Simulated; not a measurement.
# Taking charge from the 3p level of Cl⁺ in fractions

Aim: follow energy and eigenvalue as charge leaves the 3p level of Cl⁺ bit by bit, and test Janak's theorem, Slater's transition state and the straight-line condition.

The numbers are computed with a radial shooting solver on a logarithmic mesh, Libxc functionals (non-relativistic Kohn-Sham, PBE, spin-polarised, spherical densities, point nucleus), except any that are marked as measured or tabulated.

**What was measured.**

NIST reports: ionisation energy of Cl⁺ 23.8136 eV.

The results are compared with them further down.

**1. What is computed**

| Item | Value |
| --- | --- |
| element | chlorine (Z = 17) |
| charge | +1 |
| electrons | 16 |
| configuration | [Ne] 3s2 3p(up 3, down 1) |

In the logs a row gives level, spin channel, occupation and eigenvalue; Etot, Ekin, Encl (electron-nucleus), Eh (Hartree) and Exc are energies, all in hartree; err is the last residual, it the number of iterations.

A shell typed twice in an input gives spin up, then spin down.

**2. Start: [Ne] 3s2 3p(up 3, down 1)**

Settings of this run:

```text
Z 17
configuration [Ne] 3s2 3p3 3p1
relativity non-relativistic
functional pbe,pbe
spin polarised
nucleus point
```

Log:

```text
1s      1   1.0000        -101.19179476
2s      1   1.0000          -9.69431706
2p      1   3.0000          -7.51479786
3s      1   1.0000          -1.20724909
3p      1   3.0000          -0.74630402
1s      2   1.0000        -101.17884541
2s      2   1.0000          -9.68241217
2p      2   3.0000          -7.49782397
3s      2   1.0000          -1.12428906
3p      2   1.0000          -0.66880371
Etot -459.49057034249506
Ekin 458.95809651711846
Encl -1086.3600913500527
Eh 195.55894588355284
Exc -27.6475213931137
err 2.1963366271862165e-09
it 13
```

3p down is the highest filled level (-18.199 eV).

Radial moments (bohr):

| level | occupation | energy (eV) | <r> | outermost maximum (interpolated) | 90 % within | nodes |
| --- | --- | --- | --- | --- | --- | --- |
| 2s up | 1 | -263.80 | 0.4463 | 0.364 | 0.698 | 1 |
| 2s down | 1 | -263.47 | 0.4462 | 0.364 | 0.697 | 1 |
| 2p up | 3 | -204.49 | 0.4074 | 0.302 | 0.676 | 0 |
| 2p down | 3 | -204.03 | 0.4074 | 0.302 | 0.676 | 0 |
| 3s up | 1 | -32.851 | 1.491 | 1.27 | 2.24 | 2 |
| 3s down | 1 | -30.593 | 1.501 | 1.27 | 2.27 | 2 |
| 3p up | 3 | -20.308 | 1.693 | 1.39 | 2.62 | 1 |
| 3p down | 1 | -18.199 | 1.727 | 1.39 | 2.69 | 1 |

Radial density 4πr²ρ:

| r (bohr) | 4πr²ρ (e/bohr) |
| --- | --- |
| 0.00296 | 0.3208 |
| 0.00424 | 0.6310 |
| 0.00613 | 1.235 |
| 0.00878 | 2.319 |
| 0.0126 | 4.186 |
| 0.0180 | 7.147 |
| 0.0261 | 11.37 |
| 0.0374 | 15.99 |
| 0.0536 | 19.23 |
| 0.0774 | 18.83 |
| 0.111 | 15.22 |
| 0.159 | 13.31 |
| 0.228 | 16.61 |
| 0.329 | 19.27 |
| 0.472 | 13.66 |
| 0.676 | 5.590 |
| 0.977 | 3.734 |
| 1.40 | 4.294 |
| 2.01 | 2.449 |
| 2.88 | 0.5843 |
| 4.16 | 0.04900 |

**3. 0.125 electron removed from 3p**

Settings of this run:

```text
Z 17
configuration [Ne] 3s2 3p3 3p0.875
relativity non-relativistic
functional pbe,pbe
spin polarised
nucleus point
```

Log:

```text
1s      1   1.0000        -101.25815943
2s      1   1.0000          -9.75889363
2p      1   3.0000          -7.57977084
3s      1   1.0000          -1.26590291
3p      1   3.0000          -0.80230327
1s      2   1.0000        -101.24419842
2s      2   1.0000          -9.74602662
2p      2   3.0000          -7.56144473
3s      2   1.0000          -1.17582759
3p      2   0.8750          -0.71790340
Etot -459.4039064538024
Ekin 458.8756902015305
Encl -1085.2514225612963
Eh 194.57602487212705
Exc -27.604198966163636
err 3.3732173890412487e-09
it 13
```

E − E(step 2, start: [Ne] 3s2 3p(up 3, down 1)) = +2.358 eV. Highest occupied level: 3p down at -19.535 eV.

**4. 0.25 electron removed from 3p**

Settings of this run:

```text
Z 17
configuration [Ne] 3s2 3p3 3p0.75
relativity non-relativistic
functional pbe,pbe
spin polarised
nucleus point
```

Log:

```text
1s      1   1.0000        -101.32586321
2s      1   1.0000          -9.82466966
2p      1   3.0000          -7.64596339
3s      1   1.0000          -1.32537059
3p      1   3.0000          -0.85912677
1s      2   1.0000        -101.31086341
2s      2   1.0000          -9.81080601
2p      2   3.0000          -7.62624172
3s      2   1.0000          -1.22785174
3p      2   0.7500          -0.76748987
Etot -459.31107420798565
Ekin 458.78722092564135
Encl -1084.1204996778151
Eh 193.582820244372
Exc -27.560615700183845
err 3.392301853856858e-09
it 13
```

E − E(step 2, start: [Ne] 3s2 3p(up 3, down 1)) = +4.884 eV. Highest occupied level: 3p down at -20.884 eV.

**5. 0.375 electron removed from 3p**

Settings of this run:

```text
Z 17
configuration [Ne] 3s2 3p3 3p0.625
relativity non-relativistic
functional pbe,pbe
spin polarised
nucleus point
```

Log:

```text
1s      1   1.0000        -101.39488534
2s      1   1.0000          -9.89162221
2p      1   3.0000          -7.71335286
3s      1   1.0000          -1.38562939
3p      1   3.0000          -0.91675295
1s      2   1.0000        -101.37881913
2s      2   1.0000          -9.87672503
2p      2   3.0000          -7.69219011
3s      2   1.0000          -1.28031487
3p      2   0.6250          -0.81751713
Etot -459.2120156167028
Ekin 458.6926327571134
Encl -1082.9676808925628
Eh 192.5798805095478
Exc -27.516847990801175
err 3.0936000379419e-09
it 13
```

Energy against step 2 (start: [Ne] 3s2 3p(up 3, down 1)): +7.580 eV. The top filled level is 3p down, -22.246 eV.

**6. 0.5 electron removed from 3p**

Settings of this run:

```text
Z 17
configuration [Ne] 3s2 3p3 3p0.5
relativity non-relativistic
functional pbe,pbe
spin polarised
nucleus point
```

Log:

```text
1s      1   1.0000        -101.46520649
2s      1   1.0000          -9.95972995
2p      1   3.0000          -7.78191822
3s      1   1.0000          -1.44665774
3p      1   3.0000          -0.97516117
1s      2   1.0000        -101.44804576
2s      2   1.0000          -9.94375952
2p      2   3.0000          -7.75926625
3s      2   1.0000          -1.33316935
3p      2   0.5000          -0.86793735
Etot -459.1066785485516
Ekin 458.59187623453516
Encl -1081.7933033659724
Eh 191.56772294744582
Exc -27.472974364560237
err 2.7046082153436256e-09
it 13
```

E − E(step 2, start: [Ne] 3s2 3p(up 3, down 1)) = +10.446 eV. 3p down is the highest filled level (-23.618 eV).

**7. 0.625 electron removed from 3p**

Settings of this run:

```text
Z 17
configuration [Ne] 3s2 3p3 3p0.375
relativity non-relativistic
functional pbe,pbe
spin polarised
nucleus point
```

Log:

```text
1s      1   1.0000        -101.53680866
2s      1   1.0000         -10.02897306
2p      1   3.0000          -7.85163992
3s      1   1.0000          -1.50843503
3p      1   3.0000          -1.03433157
1s      2   1.0000        -101.51852478
2s      2   1.0000         -10.01188629
2p      2   3.0000          -7.82744752
3s      2   1.0000          -1.38636627
3p      2   0.3750          -0.91870026
Etot -458.99501699536245
Ekin 458.4849087334886
Encl -1080.5976856567536
Eh 190.54683601399728
Exc -27.429076086094753
err 2.294327910739833e-09
it 13
```

Energy against step 2 (start: [Ne] 3s2 3p(up 3, down 1)): +13.485 eV. Highest occupied level: 3p down at -24.999 eV.

**8. 0.75 electron removed from 3p**

Settings of this run:

```text
Z 17
configuration [Ne] 3s2 3p3 3p0.25
relativity non-relativistic
functional pbe,pbe
spin polarised
nucleus point
```

Log:

```text
1s      1   1.0000        -101.60967518
2s      1   1.0000         -10.09933328
2p      1   3.0000          -7.92249996
3s      1   1.0000          -1.57094160
3p      1   3.0000          -1.09424500
1s      2   1.0000        -101.59023895
2s      2   1.0000         -10.08108297
2p      2   3.0000          -7.89671222
3s      2   1.0000          -1.43985527
3p      2   0.2500          -0.96975208
Etot -458.8769914387357
Ekin 458.37169498240473
Encl -1079.381128574944
Eh 189.51767990943029
Exc -27.385237755626825
err 1.897847787745882e-09
it 13
```

E − E(step 2, start: [Ne] 3s2 3p(up 3, down 1)) = +16.696 eV. The top filled level is 3p down, -26.388 eV.

**9. 0.875 electron removed from 3p**

Settings of this run:

```text
Z 17
configuration [Ne] 3s2 3p3 3p0.125
relativity non-relativistic
functional pbe,pbe
spin polarised
nucleus point
```

Log:

```text
1s      1   1.0000        -101.68379097
2s      1   1.0000         -10.17079420
2p      1   3.0000          -7.99448219
3s      1   1.0000          -1.63415888
3p      1   3.0000          -1.15488315
1s      2   1.0000        -101.66317257
2s      2   1.0000         -10.15132806
2p      2   3.0000          -7.96703956
3s      2   1.0000          -1.49358452
3p      2   0.1250          -1.02103370
Etot -458.7525693867898
Ekin 458.25220782814824
Encl -1078.143913042246
Eh 188.48068371715857
Exc -27.341547889850677
err 1.5646308302080436e-09
it 13
```

Energy against step 2 (start: [Ne] 3s2 3p(up 3, down 1)): +20.082 eV. Highest occupied level: 3p down at -27.784 eV.

**10. 1 electron removed from 3p**

Settings of this run:

```text
Z 17
configuration [Ne] 3s2 3p3 3p0
relativity non-relativistic
functional pbe,pbe
spin polarised
nucleus point
```

Log:

```text
1s      1   1.0000        -101.75914343
2s      1   1.0000         -10.24334219
2p      1   3.0000          -8.06757323
3s      1   1.0000          -1.69807016
3p      1   3.0000          -1.21622919
1s      2   1.0000        -101.73731235
2s      2   1.0000         -10.22260151
2p      2   3.0000          -8.03841035
3s      2   1.0000          -1.54750035
3p      2   0.0000          -1.07247545
Etot -458.6217263089848
Ekin 458.12642954911433
Encl -1076.8862905732356
Eh 187.43623417472833
Exc -27.298099459591974
err 1.3971879592667201e-09
it 13
```

E − E(step 2, start: [Ne] 3s2 3p(up 3, down 1)) = +23.642 eV. The top filled level is 3p up, -33.095 eV.

**11. All runs together**

| removed (e) | E − E(0) (eV) | eigenvalue (eV) | E minus straight line (eV) |
| --- | --- | --- | --- |
| 0 | 0.000 | -18.199 | 0.000 |
| 0.125 | 2.358 | -19.535 | -0.597 |
| 0.25 | 4.884 | -20.884 | -1.026 |
| 0.375 | 7.580 | -22.246 | -1.286 |
| 0.5 | 10.446 | -23.618 | -1.375 |
| 0.625 | 13.485 | -24.999 | -1.292 |
| 0.75 | 16.696 | -26.388 | -1.036 |
| 0.875 | 20.082 | -27.784 | -0.605 |
| 1 | 23.642 | -29.184 | 0.000 |

What this shows: Removing the whole electron costs 23.642 eV, against 18.199 eV from minus the starting eigenvalue. Slater's transition state, half an electron removed, gives 23.618 eV. The trapezoid integral of minus the eigenvalue gives 23.643 eV over the range, against 23.642 eV from the energies (Janak's theorem). The eigenvalue moves by 11.0 eV per electron. E bends below the straight line by 1.37 eV at 0.5 electron removed: the delocalisation error of the functional. NIST lists 23.814 eV (measured) for the ionisation energy of Cl⁺.

Run times: 9 timed runs behind this took 0.12 to 0.13 s of wall time each (median 0.13 s), on one thread (processor not recorded).
